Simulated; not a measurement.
# NbC: stress in a strained cell

NbC is deformed so: equal xy, yz and zx engineering shear strains of +1 %. What stress and forces result, by LAPW, PAW and all-electron datasets made for the crystal?

Computed with an electronic-structure code (DFT PBEsol, scalar-relativistic, unless a step's input says otherwise).

## 1. The structure to begin with

The structure is cubic, space group Fm-3m (No. 225). The conventional cell has a = 4.400 Å, b = 4.400 Å, c = 4.400 Å, α = 90.00°, β = 90.00°, γ = 90.00°. Around Nb (site symmetry m-3m) lie 6 C at 2.20 Å. C (site symmetry m-3m) is surrounded by 6 Nb at 2.20 Å.

Coordinates:

```
Nb C
1.0
     0.00000    2.20000    2.20000
     2.20000    0.00000    2.20000
     2.20000    2.20000    0.00000
Nb C
1 1
Direct
  0.00000 0.00000 0.00000
  0.50000 0.50000 0.50000
```

Atoms are numbered in the order of the input: Nb1, C2.

## 2. After the deformation

Space group Fm-3m before, R-3m after.

## 3. Full-potential LAPW

input.yaml

```yaml
crystal:
  lattice:
    - [0.022, 2.211, 2.211]
    - [2.211, 0.022, 2.211]
    - [2.211, 2.211, 0.022]
  atoms:
    - { symbol: Nb, position: [0.0, 0.0, 0.0] }
    - { symbol: C, position: [0.5, 0.5, 0.5] }
kpoints:
  mp_grid: { grid: [14, 14, 14] }
  band_path:
    path:
      - [0.0, 0.0, 0.0]
      - [0.5, 0.5, 0.5]
      - [0.247543133, 0.5, 0.752456867]
      - [-0.247543133, 0.247543133, 0.5]
      - [0.0, 0.0, 0.5]
      - [0.0, 0.0, 0.0]
      - [-0.3737715665, 0.0, 0.3737715665]
      - [0.0, 0.3737715665, 0.6262284335]
      - [0.0, 0.5, 0.5]
    npoints: 5
scf:
  occupations: { method: fermi_dirac, width: 0.05 }
hamiltonian:
  xc: pbesol
  pseudopotentials: { kind: all_electron, lapw: { basis_error: 0.001 } }
output:
  forces: true
  stress: true
  eigenvalues: true
```

On the command line:

```bash
dft run input.yaml --threads 1 --pin off --max-ram 3072MiB --backend cpu --events-out ev --progress --plain --runs-dir out
```

What it wrote (excerpt; [...] marks lines left out):

```text
LAPW: plane waves up to 8.829 Å⁻¹, error target 1.0e-3 eV per atom; small_component_spin mean_spin; C in spheres of 0.966 Å, 6 of its electrons in bands, Dirac shells []; Nb in spheres of 1.234 Å, 31 of its electrons in bands, Dirac shells []
[...]
Pseudopotentials: kind: all_electron
Pseudopotential: Nb, LAPW, valence charge 31, Koelling and Harmon's equation, gaussian nucleus
Pseudopotential: C, LAPW, valence charge 6, Koelling and Harmon's equation, gaussian nucleus
Functional definition: PBEsol
[...]
Crystal: 2 atoms, lattice volume = 21.294 Å³
Basis set: ecut = 296.9675757908809 eV, 259 PW (Γ), exchange–correlation at level 2
Bands: 23, of which v1, the nominal top of the filled ones, is band 19 counted from 1 (18 counted from 0)
Symmetry: 12 space group operations
Space group: R-3m (ITA 166), of the structure as read, at distance tolerance 2.8e-5 Å
k-points: 288 of 2744
[...]
SCF iter   1: F=—  HF=-104926.311527 eV  |F-HF|=—  |Δ(HF+E_count)|=         —  Δρ=1.81e-1  dr2=8.84e0  ethr=2.39e-2  ⟨swp⟩=2.0  Hψ=42199  notcnv=0
[...]
the basis was enlarged: its passes take 135.4 KiB over the memory plan, 1 of 1 planned eigensolver slots
[...]
SCF iter  10: F=-104922.743021 eV  HF=-104922.743021 eV  |F-HF|=5.09e-9  |Δ(HF+E_count)|=   5.21e-8  Δρ=6.19e-6  dr2=8.42e-9  ethr=4.92e-10  ⟨swp⟩=2.0  Hψ=21529  notcnv=0
[...]
NSCF: frozen V_eff on 41 k-points
SCF converged after 10 iterations
Free energy (F): -104922.743021 eV
[...]
E sigma→0 (E₀):  -104922.740302 eV
Entropy (-TS):   -0.005438 eV (-2.719 meV/atom)
Fermi energy:    21.641521 eV
[...]
--- Forces (eV/Å), atoms counted from 1 ---
  atom   1  Nb     0.00000000     0.00000000     0.00000000
  atom   2  C     -0.00000000     0.00000000     0.00000000
[...]
--- Stress (GPa, compression-positive) ---
       11.606668      -1.793411      -1.793411
       -1.793411      11.606668      -1.793411
       -1.793411      -1.793411      11.606668
  P = ⅓ Tr σ = 11.6067 GPa (116.067 kbar)
--- Band table (eV; the first three rows and the last of 288) ---
[...]
```

Run time: 72 s. Hardware: 1 thread of Arm Neoverse V2, shared host; peak memory 0.7 GiB.

This run gives: pressure 11.61 GPa; no gap.

## 4. Frozen-core PAW

input.yaml

```yaml
crystal:
  lattice:
    - [0.022, 2.211, 2.211]
    - [2.211, 0.022, 2.211]
    - [2.211, 2.211, 0.022]
  atoms:
    - { symbol: Nb, position: [0.0, 0.0, 0.0] }
    - { symbol: C, position: [0.5, 0.5, 0.5] }
kpoints:
  mp_grid: { grid: [14, 14, 14] }
scf:
  occupations: { method: fermi_dirac, width: 0.05 }
hamiltonian:
  xc: pbesol
  pseudopotentials: { kind: paw }
output:
  forces: true
  stress: true
  eigenvalues: true
  efg: { contact_densities: true }
```

On the command line:

```bash
dft run input.yaml --threads 1 --pin off --max-ram 3072MiB --backend cpu --events-out ev --progress --plain --runs-dir out
```

What it wrote (excerpt; [...] marks lines left out):

```text
Nb: output.efg is read without spin–orbit coupling, which moves field gradients at and beside such atoms by some per cent and up to a factor of two; PAW files take it under magnetization.noncollinear and magnetization.spin_orbit
[...]
Pseudopotentials: kind: paw
Pseudopotential: Nb, paw, valence charge 13, recommended cutoff 420 eV (normal)
Pseudopotential: C, paw, valence charge 4, recommended cutoff 420 eV (normal)
Functional definition: PBEsol
[...]
Crystal: 2 atoms, lattice volume = 21.294 Å³
Basis set: ecut = 420 eV, 411 PW (Γ), exchange–correlation on 48×48×48 points (8 copies of the dense FFT grid, shifted against one another)
Bands: 13, of which v1, the nominal top of the filled ones, is band 9 counted from 1 (8 counted from 0)
Symmetry: 12 space group operations
Space group: R-3m (ITA 166), of the structure as read, at distance tolerance 2.8e-5 Å
k-points: 288 of 2744
[...]
  atom   1  Nb     0.00000000    -0.00000000     0.00000000
  atom   2  C      0.00000000     0.00000000     0.00000000
[...]
--- Stress (GPa, compression-positive) ---
       11.662064      -1.792168      -1.792168
       -1.792168      11.662064      -1.792168
       -1.792168      -1.792168      11.662064
  P = ⅓ Tr σ = 11.6621 GPa (116.621 kbar)
--- PAW observables at the nuclei: V_zz in 10²¹ V/m², potentials from the cell's mean, atoms counted from 1 ---
  atom   1  Nb V_zz =    +0.185325   η = 0.0000   by run symmetry: allowed
            electrostatic potential = -6145.657902 V   contact ρ = 540033.825354 e/Å³
  atom   2  C  V_zz =    +0.003183   η = 0.0000   by run symmetry: allowed
            electrostatic potential = -427.408844 V   contact ρ = 862.170711 e/Å³
--- Band table (eV; the first three rows and the last of 288) ---
  k-point 0: bands = ["-35.8442", "-11.5746", "-11.5480", "-11.5480", "6.0210", "18.1247", "18.3317", "18.3317", "19.3572", "19.4691", "19.4691", "20.0760", "20.0760", "27.8609", "29.5433", "42.6359", "42.8089"]
[...]
```

It took 7.3 s on 1 thread of Arm Neoverse V2, shared host; peak memory 0.4 GiB.

This run gives: pressure 11.66 GPa; no gap; Vzz Nb1 0.19 (η = 0.00), C2 0 (by symmetry or below 0.004) (10²¹ V/m²).

## 5. All-electron PAW on datasets made for the crystal

input.yaml: that of step 4 with these lines changed.

```diff
@@ -14,3 +14,3 @@
   xc: pbesol
-  pseudopotentials: { kind: paw }
+  pseudopotentials: { kind: all_electron, datasets: crystal }
 output:
```

On the command line:

```bash
dft run input.yaml --threads 1 --pin off --max-ram 3072MiB --backend cpu --events-out ev --progress --plain --runs-dir out
```

What it wrote (excerpt; [...] marks lines left out):

```text
[...]
band count auto-derived: 15 (N_el = 17.0; filled up to band 9; 13 by the electrons, moments and atoms)
Nb: output.efg is read without spin–orbit coupling, which moves field gradients at and beside such atoms by some per cent and up to a factor of two; PAW files take it under magnetization.noncollinear and magnetization.spin_orbit
[...]
Pseudopotentials: kind: all_electron
Pseudopotential: Nb, paw, valence charge 13, recommended cutoff 340 eV (normal), Koelling and Harmon's equation, gaussian nucleus
Pseudopotential: C, paw, valence charge 4, recommended cutoff 340 eV (normal), Koelling and Harmon's equation, gaussian nucleus
Functional definition: PBEsol
[...]
Crystal: 2 atoms, lattice volume = 21.294 Å³
Basis set: ecut = 340 eV, 313 PW (Γ), exchange–correlation on 40×40×40 points (8 copies of the dense FFT grid, shifted against one another)
[...]
--- Forces (eV/Å), atoms counted from 1 ---
  atom   1  Nb    -0.00000000     0.00000000     0.00000000
  atom   2  C      0.00000000     0.00000000    -0.00000000
[...]
--- Stress (GPa, compression-positive) ---
       11.607770      -1.793581      -1.793581
       -1.793581      11.607770      -1.793581
       -1.793581      -1.793581      11.607770
  P = ⅓ Tr σ = 11.6078 GPa (116.078 kbar)
--- PAW observables at the nuclei: V_zz in 10²¹ V/m², potentials from the cell's mean, atoms counted from 1 ---
  atom   1  Nb V_zz =    +0.185691   η = 0.0000   by run symmetry: allowed
            electrostatic potential = -6143.810232 V   contact ρ = 540088.683563 e/Å³
  atom   2  C  V_zz =    +0.000912   η = 0.0000   by run symmetry: allowed
            electrostatic potential = -426.622119 V   contact ρ = 862.318470 e/Å³
--- Band table (eV; the first three rows and the last of 288) ---
  k-point 0: bands = ["-33.9390", "-9.6650", "-9.6385", "-9.6385", "7.9269", "20.0300", "20.2372", "20.2372", "21.2615", "21.3737", "21.3737", "21.9793", "21.9793", "29.7817"]
[...]
```

Run time: 24 s. Hardware: 1 thread of Arm Neoverse V2, shared host; peak memory 0.65 GiB.

Read from it: pressure 11.61 GPa; no gap; Vzz Nb1 0.19 (η = 0.00), C2 0 (by symmetry or below 0.004) (10²¹ V/m²).

## 6. Side by side

Stress (GPa, compression positive):

| method | xx | yy | zz | yz | xz | xy |
| --- | --- | --- | --- | --- | --- | --- |
| LAPW | 11.61 | 11.61 | 11.61 | -1.79 | -1.79 | -1.79 |
| PAW | 11.66 | 11.66 | 11.66 | -1.79 | -1.79 | -1.79 |
| crystal datasets | 11.61 | 11.61 | 11.61 | -1.79 | -1.79 | -1.79 |

| method | pressure (GPa) | Vzz Nb1 (10²¹ V/m²) | SCF cycles, all passes |
| --- | --- | --- | --- |
| LAPW | 11.61 | – | 10 |
| PAW | 11.66 | 0.19 | 6 |
| crystal datasets | 11.61 | 0.19 | 8 |

## 7. Summary of results

| quantity | value |
| --- | --- |
| pressure | LAPW 11.61, PAW 11.66, crystal datasets 11.61 GPa |
| largest shear or deviatoric stress (LAPW) | 1.79 GPa |

**Reading.** The largest part of the stress beyond the pressure is 1.79 GPa in size; the atoms are carried along and not relaxed. No run of the undeformed cell stands beside it, so the pressure holds what the given cell had before the change. PAW: stress within 0.06 GPa of LAPW. Crystal datasets: stress within 0.01 GPa of LAPW.
